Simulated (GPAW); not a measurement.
# CuNiPd (P3m1) in GPAW: notebook, part 2 of 3

GPAW 26.7.0. The steps go on from the part before.

## Step 3: Band structure, LDA, collinear spin, ferromagnetic start

File run.py:

```python
from ase import Atoms
from ase.dft.bandgap import bandgap
from ase.io import write
from ase.units import GPa
from gpaw import GPAW, PW

atoms = Atoms(['Pd', 'Cu', 'Ni'],
              cell=[[2.659188553, 0.0, 0.0],
                    [-1.3295942765, 2.3029248404, 0.0],
                    [0.0, 0.0, 6.352823]],
              scaled_positions=[[0.3333333333, 0.6666666667, 0.664993],
                                [0.0, 0.0, 0.012732],
                                [0.6666666667, 0.3333333333, 0.322274]],
              pbc=True)
atoms.set_initial_magnetic_moments([0.0, 0.6, 1.0])

calc = GPAW(mode=PW(600),
            xc='LDA',
            kpts={'size': (8, 8, 3), 'gamma': True},
            occupations={'name': 'fermi-dirac', 'width': 0.05},
            nbands=39,
            convergence={'density': 1e-05, 'energy': 1e-05},
            maxiter=150,
            txt='gpaw.txt')
atoms.calc = calc
energy = atoms.get_potential_energy()
forces = atoms.get_forces()
stress = atoms.get_stress()
calc.write('gs.gpw')
write('result.traj', atoms)
print(f'Energy: {energy:.6f} eV')
print('Forces (eV/A):')
print(forces.round(4))
print('Stress (GPa):', (stress / GPa).round(3))
print('Moments:', calc.get_magnetic_moments().round(3))
print('Fermi level:', round(calc.get_fermi_level(), 4), 'eV')
print(f'Gap: {bandgap(calc)[0]:.4f} eV, direct: {bandgap(calc, direct=True)[0]:.4f} eV')

path = atoms.cell.bandpath('GMKGALHA,LM,KH', npoints=60, eps=1e-4)
bs_calc = calc.fixed_density(kpts=path, symmetry='off', nbands=53,
                             convergence={'bands': 'CBM+6.0', 'eigenstates': 1e-6}, txt='bands.txt')
bs = bs_calc.band_structure()
bs.write('bs.json')
print(f'Gap on the path: {bandgap(bs_calc)[0]:.4f} eV')
```

Potentials or basis: the program's PAW data sets (release 1.2.1) made for this functional, pw.

Run with:

```bash
OMP_NUM_THREADS=1 python run.py
```

gpaw.txt:

```text
__  _  _
 | _ |_)|_||  |
 |__||  | ||/\| - 26.7.0

Input parameters:
  mode=PW(ecut=600.0),
  convergence={'density': 1e-05, 'energy': 1e-05},
  kpts=MonkhorstPack(size=(8, 8, 3), gamma=True),
  maxiter=150,
  nbands=39,
  occupations=Occupations(name='fermi-dirac', width=0.05),
  xc=XC(name='LDA')

Diagonalizing LCAO Hamiltonian
Converting LCAO to pw mode

        Pd

           Ni

       Cu

Atoms  # Å, Bohr magnetons
|   | symbol |         x |        y |        z |    initial magnetic moments |
|---|--------|-----------|----------|----------|-----------------------------|
| 0 |     Pd | -0.000000 | 1.535283 | 4.224583 | ( 0.0000,  0.0000,  0.0000) |
| 1 |     Cu |  0.000000 | 0.000000 | 0.080884 | ( 0.0000,  0.0000,  0.6000) |
| 2 |     Ni |  1.329594 | 0.767642 | 2.047350 | ( 0.0000,  0.0000,  1.0000) |

Unit cell  # Å
| periodic |         x |        y |        z |  lengths |     angles |
|----------|-----------|----------|----------|----------|------------|
|      yes |  2.659189 | 0.000000 | 0.000000 | 2.659189 |  90.000000 |
|      yes | -1.329594 | 2.302925 | 0.000000 | 2.659189 |  90.000000 |
|      yes |  0.000000 | 0.000000 | 6.352823 | 6.352823 | 120.000000 |

Number of symmetries: 6
Symmetry operations  # r_c * U_cc + t_c -> r_c
|   | kind |            matrix            |
|---|------|------------------------------|
| 0 |  σ   |  1, 1, 0,  0,-1, 0,  0, 0, 1 |
| 1 |  E   |  1, 0, 0,  0, 1, 0,  0, 0, 1 |
| 2 |  C3  |  0, 1, 0, -1,-1, 0,  0, 0, 1 |
| 3 |  σ   |  0,-1, 0, -1, 0, 0,  0, 0, 1 |
| 4 |  σ   | -1, 0, 0,  1, 1, 0,  0, 0, 1 |
| 5 |  C3  | -1,-1, 0,  1, 0, 0,  0, 0, 1 |

BZ-sampling:
  Number of BZ points: 192
  Number of IBZ points: 25

  Monkhorst-Pack size: [8, 8, 3]
  Monkhorst-Pack shift: [0.0625, 0.0625, 0.0]

K-points  # in reciprocal-cell coordinates
|     |                                coordinates |     weight |
|-----|--------------------------------------------|------------|
|   0 | (  0.00000000,   0.00000000,   0.00000000) | 0.00520833 |
|   1 | (  0.00000000,   0.00000000,   0.33333333) | 0.01041667 |
|   2 | (  0.12500000,   0.00000000,  -0.33333333) | 0.03125000 |
|   3 | (  0.12500000,   0.00000000,   0.00000000) | 0.03125000 |
|   4 | (  0.12500000,   0.00000000,   0.33333333) | 0.03125000 |
|   5 | (  0.25000000,  -0.12500000,   0.00000000) | 0.03125000 |
|   6 | (  0.25000000,  -0.12500000,   0.33333333) | 0.06250000 |
|   7 | (  0.25000000,   0.00000000,  -0.33333333) | 0.03125000 |
|   8 | (  0.25000000,   0.00000000,   0.00000000) | 0.03125000 |
|   9 | (  0.25000000,   0.00000000,   0.33333333) | 0.03125000 |
| ... |                                            |            |
|  24 | (  0.50000000,   0.50000000,   0.33333333) | 0.03125000 |

Plane wave coefficients: 1321
Cutoff: 600.0 eV

Spin-components: 2 (collinear spins)
Bands:           39
Projectors:      18
Spin-degeneracy: 1
Datatype:        complex128

Parallelization:
  kpt:    1
  domain: 1
  band:   1

Density:
  Valence electrons: 43.0
  Components: 2
  Grid points: [16 16 36]
  Charge: 0.0  # |e|

Potential:
  Grid points: [16 16 36]

species:
  Pd:
    name:    Palladium
    Z:       46.0
    valence: 16
    core:    30
    charge:  0.0  # [|e|]
    compensation charges:
      type: gauss
      rc: 0.38  # [Å]
      lmax: 2
    cutoffs:
      filter: 2.38  # [Å]
      core: 2.28  # [Å]
    projectors
    | kind |    occ | energy [eV] | rcut [Å] |
    |------|--------|-------------|----------|
    |   5s |  0.000 |      -3.604 |    1.228 |
    |   4p |  6.000 |     -51.371 |    1.360 |
    |   5p |  0.000 |      -0.356 |    1.360 |
    |   4d | 10.000 |      -4.308 |    1.228 |
    |    s |        |      23.607 |    1.228 |
    |    d |        |      22.904 |    1.228 |

    Using partial waves for Pd as LCAO basis

  Cu:
    name:    Copper
    Z:       29.0
    valence: 11
    core:    18
    charge:  0.0  # [|e|]
    compensation charges:
      type: gauss
      rc: 0.33  # [Å]
      lmax: 2
    cutoffs:
      filter: 2.06  # [Å]
      core: 2.43  # [Å]
    projectors
    | kind |    occ | energy [eV] | rcut [Å] |
    |------|--------|-------------|----------|
    |   4s |  1.000 |      -4.857 |    1.164 |
    |   4p |  0.000 |      -0.783 |    1.164 |
    |   3d | 10.000 |      -5.324 |    1.058 |
    |    s |        |      22.354 |    1.164 |
    |    p |        |      26.429 |    1.164 |
    |    d |        |      21.887 |    1.058 |

    Using partial waves for Cu as LCAO basis

  Ni:
    name:    Nickel
    Z:       28.0
    valence: 16
    core:    12
    charge:  0.0  # [|e|]
    compensation charges:
      type: gauss
      rc: 0.36  # [Å]
      lmax: 2
    cutoffs:
      filter: 2.14  # [Å]
      core: 1.98  # [Å]
    projectors
    | kind |    occ | energy [eV] | rcut [Å] |
    |------|--------|-------------|----------|
    |   4s |  2.000 |      -5.858 |    1.164 |
    |   3p |  6.000 |     -71.266 |    1.207 |
    |   4p |  0.000 |      -1.338 |    1.207 |
    |   3d |  8.000 |      -9.141 |    1.138 |
    |    s |        |      21.353 |    1.164 |
    |    d |        |      18.071 |    1.138 |

    Using partial waves for Ni as LCAO basis

Reference energy: -223349.771015  # eV

eigensolver:
  PPCG
  Converge bands: occupied
  niter=2

density mixing:
  MSR1-Mixer
  Pratt-step length: 0.05
  Maximum mixing coefficient: 0.75
  Old densities: 10
  SVD Regularization: 0.005
  Good broyden scale: 1.0
  Trust region scale: 1.0
  Backstep threshold: 4.0
  History deletion threshold: 6.0
  Fourier metric: weight=20.0, sigma=0.015

occupation numbers:
  Fermi-Dirac:
    width: 0.0500  # eV

poisson solver:
  ecut: 4800.0  # eV

xc functional:
  name: None

convergence criteria:
- Maximum integral of absolute [dens]ity change: 1e-05 electrons / valence electron
- Maximum [total energy] change in last 3 cyles: 1e-05 eV / valence electron
- Maximum integral of absolute [eigenst]ate change: 4e-08 eV^2 / valence electron
maximum number of iterations: 150

SCF iterations
|iter     | |      energy | eigst |  dens |  magmom |
|---------|-|-------------|-------|-------|---------|
|iter:   1| |  -27.568252 | +0.42 |       |  +1.5944|
|iter:   2| |  -20.532643 | -1.37 | -0.73 |  +1.5222|
|iter:   3| |  -20.658783 | -1.35 | -0.88 |  +1.3182|
|iter:   4| |  -18.262620 | -2.02 | -1.03 |  +1.3361|
|iter:   5| |  -18.432799 | -2.33 | -1.28 |  +1.1545|
|iter:   6| |  -18.098702 | -2.59 | -1.32 |  +1.1128|
|iter:   7| |  -18.073295 | -3.29 | -1.47 |  +1.0335|
|iter:   8| |  -18.014143 | -3.71 | -1.49 |  +0.9017|
|iter:   9| |  -18.006118 | -3.87 | -1.82 |  +0.7691|
|iter:  10| |  -18.006826 | -4.50 | -2.19 |  +0.6984|
|iter:  11| |  -18.007281 | -5.39 | -2.62 |  +0.6726|
|iter:  12| |  -18.007553 | -6.00 | -3.03 |  +0.6638|
|iter:  13| |  -18.007544c| -6.58 | -3.31 |  +0.6634|
|iter:  14| |  -18.007539c| -7.11 | -3.87 |  +0.6637|
|iter:  15| |  -18.007540c| -7.97c| -4.12 |  +0.6650|
|iter:  16| |  -18.007539c| -7.78c| -4.30 |  +0.6653|
|iter:  17| |  -18.007539c| -8.07c| -4.90 |  +0.6656|
|iter:  18| |  -18.007538c| -8.74c| -5.47c|  +0.6656|

Converged in 18 steps
Energy contributions relative to reference atoms: (reference = -223349.771015)

Energy contributions:
  Kinetic:         -15.109683
  Coulomb:           8.831406
  Zero:             -0.112903
  External:          0.000000
  Xc:              -11.599380
  Entropy:          -0.033954
  Spinorbit:         0.000000
  ----------------------------
  Free energy:     -18.024515
  Extrapolated:    -18.007538

dipole moment: (-3.899138, -4.459495, -12.536164)  # |e|*Ang

Total magnetic moment: (0.000000, 0.000000, 0.665614)

Local magnetic moments
|        x |        y |        z |
|----------|----------|----------|
| 0.000000 | 0.000000 | 0.093884 |  # Pd   0
| 0.000000 | 0.000000 | 0.014850 |  # Cu   1
| 0.000000 | 0.000000 | 0.590185 |  # Ni   2

Fermi level: 7.775
Eigenvalues  # (at kpt = [0.000, 0.000, 0.000])
| band index |      eig [eV] | occ [0-1] |      eig [eV] | occ [0-1] |
|------------|---------------|-----------|---------------|-----------|
|          0 |       -55.363 |     1.000 |       -54.660 |     1.000 |
|        ... |               |           |               |           |
|         16 |         5.598 |     1.000 |         5.790 |     1.000 |
|         17 |         6.074 |     1.000 |         6.502 |     1.000 |
|         18 |         6.299 |     1.000 |         6.664 |     1.000 |
|         19 |         6.299 |     1.000 |         6.664 |     1.000 |
|         20 |         6.834 |     1.000 |         7.053 |     1.000 |
|         21 |         6.834 |     1.000 |         7.053 |     1.000 |
|         22 |         7.167 |     1.000 |         7.604 |     0.968 |
|         23 |         7.167 |     1.000 |         7.605 |     0.968 |
|         24 |        17.831 |     0.000 |        17.901 |     0.000 |
|         25 |        18.744 |     0.000 |        18.823 |     0.000 |
|         26 |        26.035 |     0.000 |        26.043 |     0.000 |
|         27 |        28.911 |     0.000 |        28.884 |     0.000 |
|         28 |        28.951 |     0.000 |        28.983 |     0.000 |
|         29 |        28.951 |     0.000 |        28.983 |     0.000 |
|         30 |        29.156 |     0.000 |        29.141 |     0.000 |
|         31 |        29.570 |     0.000 |        29.637 |     0.000 |
|        ... |               |           |               |           |
|         38 |        34.746 |     0.000 |        34.799 |     0.000 |

No gap
No difference between direct/indirect transitions

Forces  # eV/Ang
|        x |       y |        z |
|----------|---------|----------|
| -0.00000 | 0.00000 | -0.07394 |  # Pd   0
| -0.00000 | 0.00000 | -0.11618 |  # Cu   1
|  0.00000 | 0.00000 |  0.19014 |  # Ni   2

Stress tensor  # eV/Ang^3
|         x |         y |         z |
|-----------|-----------|-----------|
|  0.089706 |  0.000000 | -0.000000 |
|  0.000000 |  0.089706 | -0.000000 |
| -0.000000 | -0.000000 |  0.091684 |

# Writing to gs.gpw (mode='')
```

Run time: 2.6 min. Hardware: 1 thread of Arm Neoverse V1, shared host; peak memory 0.39 GiB.

What came out:

| Quantity | Value |
| --- | --- |
| Free energy | -18.0245 eV |
| Pressure | -14.5 GPa |
| Largest force | 0.190 eV/Å |
| Band gap along the path | none (metal or under the smearing width) |
| Net moment | 0.67 μB per cell |
| Site moments | Pd +0.09; Cu +0.01; Ni +0.59 μB |

Forces in eV/Å, atoms in the order of the input:
```
Pd   0.000  0.000 -0.074
Cu   0.000  0.000 -0.116
Ni   0.000  0.000  0.190
```

Levels at the corners of the path, in eV from the Fermi level:
Spin up:
```csv
point,band 18,band 19,band 20,band 21,band 22,band 23,band 24,band 25
Γ,-1.70,-1.48,-1.48,-0.94,-0.94,-0.61,-0.61,10.06
M,-0.50,-0.48,-0.38,0.21,1.43,1.95,2.59,5.69
K,-1.22,-1.17,-0.77,-0.67,4.04,4.09,4.25,6.83
Γ,-1.70,-1.48,-1.48,-0.94,-0.94,-0.61,-0.61,10.06
A,-1.65,-1.65,-1.09,-1.09,-0.39,-0.39,0.32,5.84
L,-0.77,-0.59,-0.46,-0.04,0.21,2.14,2.60,5.55
H,-1.35,-0.95,-0.51,-0.40,3.95,4.38,4.71,6.14
A,-1.65,-1.65,-1.09,-1.09,-0.39,-0.39,0.32,5.84
L,-0.77,-0.59,-0.46,-0.04,0.21,2.14,2.60,5.55
M,-0.50,-0.48,-0.38,0.21,1.43,1.95,2.59,5.69
K,-1.22,-1.17,-0.77,-0.67,4.04,4.09,4.25,6.83
H,-1.35,-0.95,-0.51,-0.40,3.95,4.38,4.71,6.14
```
Spin down:
```
point  band 18  band 19  band 20  band 21  band 22  band 23  band 24  band 25
    Γ    -1.27    -1.11    -1.11    -0.72    -0.72    -0.17    -0.17    10.13
    M    -0.22    -0.06     0.20     0.32     1.60     2.07     2.63     5.80
    K    -0.88    -0.76    -0.47    -0.19     4.12     4.24     4.35     6.94
    Γ    -1.27    -1.11    -1.11    -0.72    -0.72    -0.17    -0.17    10.13
    A    -1.33    -1.33    -0.74    -0.74    -0.03    -0.03     0.32     5.97
    L    -0.35    -0.33     0.03     0.21     0.30     2.20     2.79     5.66
    H    -0.96    -0.69    -0.13    -0.02     4.07     4.41     4.91     6.19
    A    -1.33    -1.33    -0.74    -0.74    -0.03    -0.03     0.32     5.97
    L    -0.35    -0.33     0.03     0.21     0.30     2.20     2.79     5.66
    M    -0.22    -0.06     0.20     0.32     1.60     2.07     2.63     5.80
    K    -0.88    -0.76    -0.47    -0.19     4.12     4.24     4.35     6.94
    H    -0.96    -0.69    -0.13    -0.02     4.07     4.41     4.91     6.19
```

Caveat: with these Cu and Au data sets, volumes or pressures lay over 1.5 % or 2 GPa off other programs in two to four cells of ten; the stock nickel data set gives pressures a few GPa off other programs.

[end of part 2 of 3]
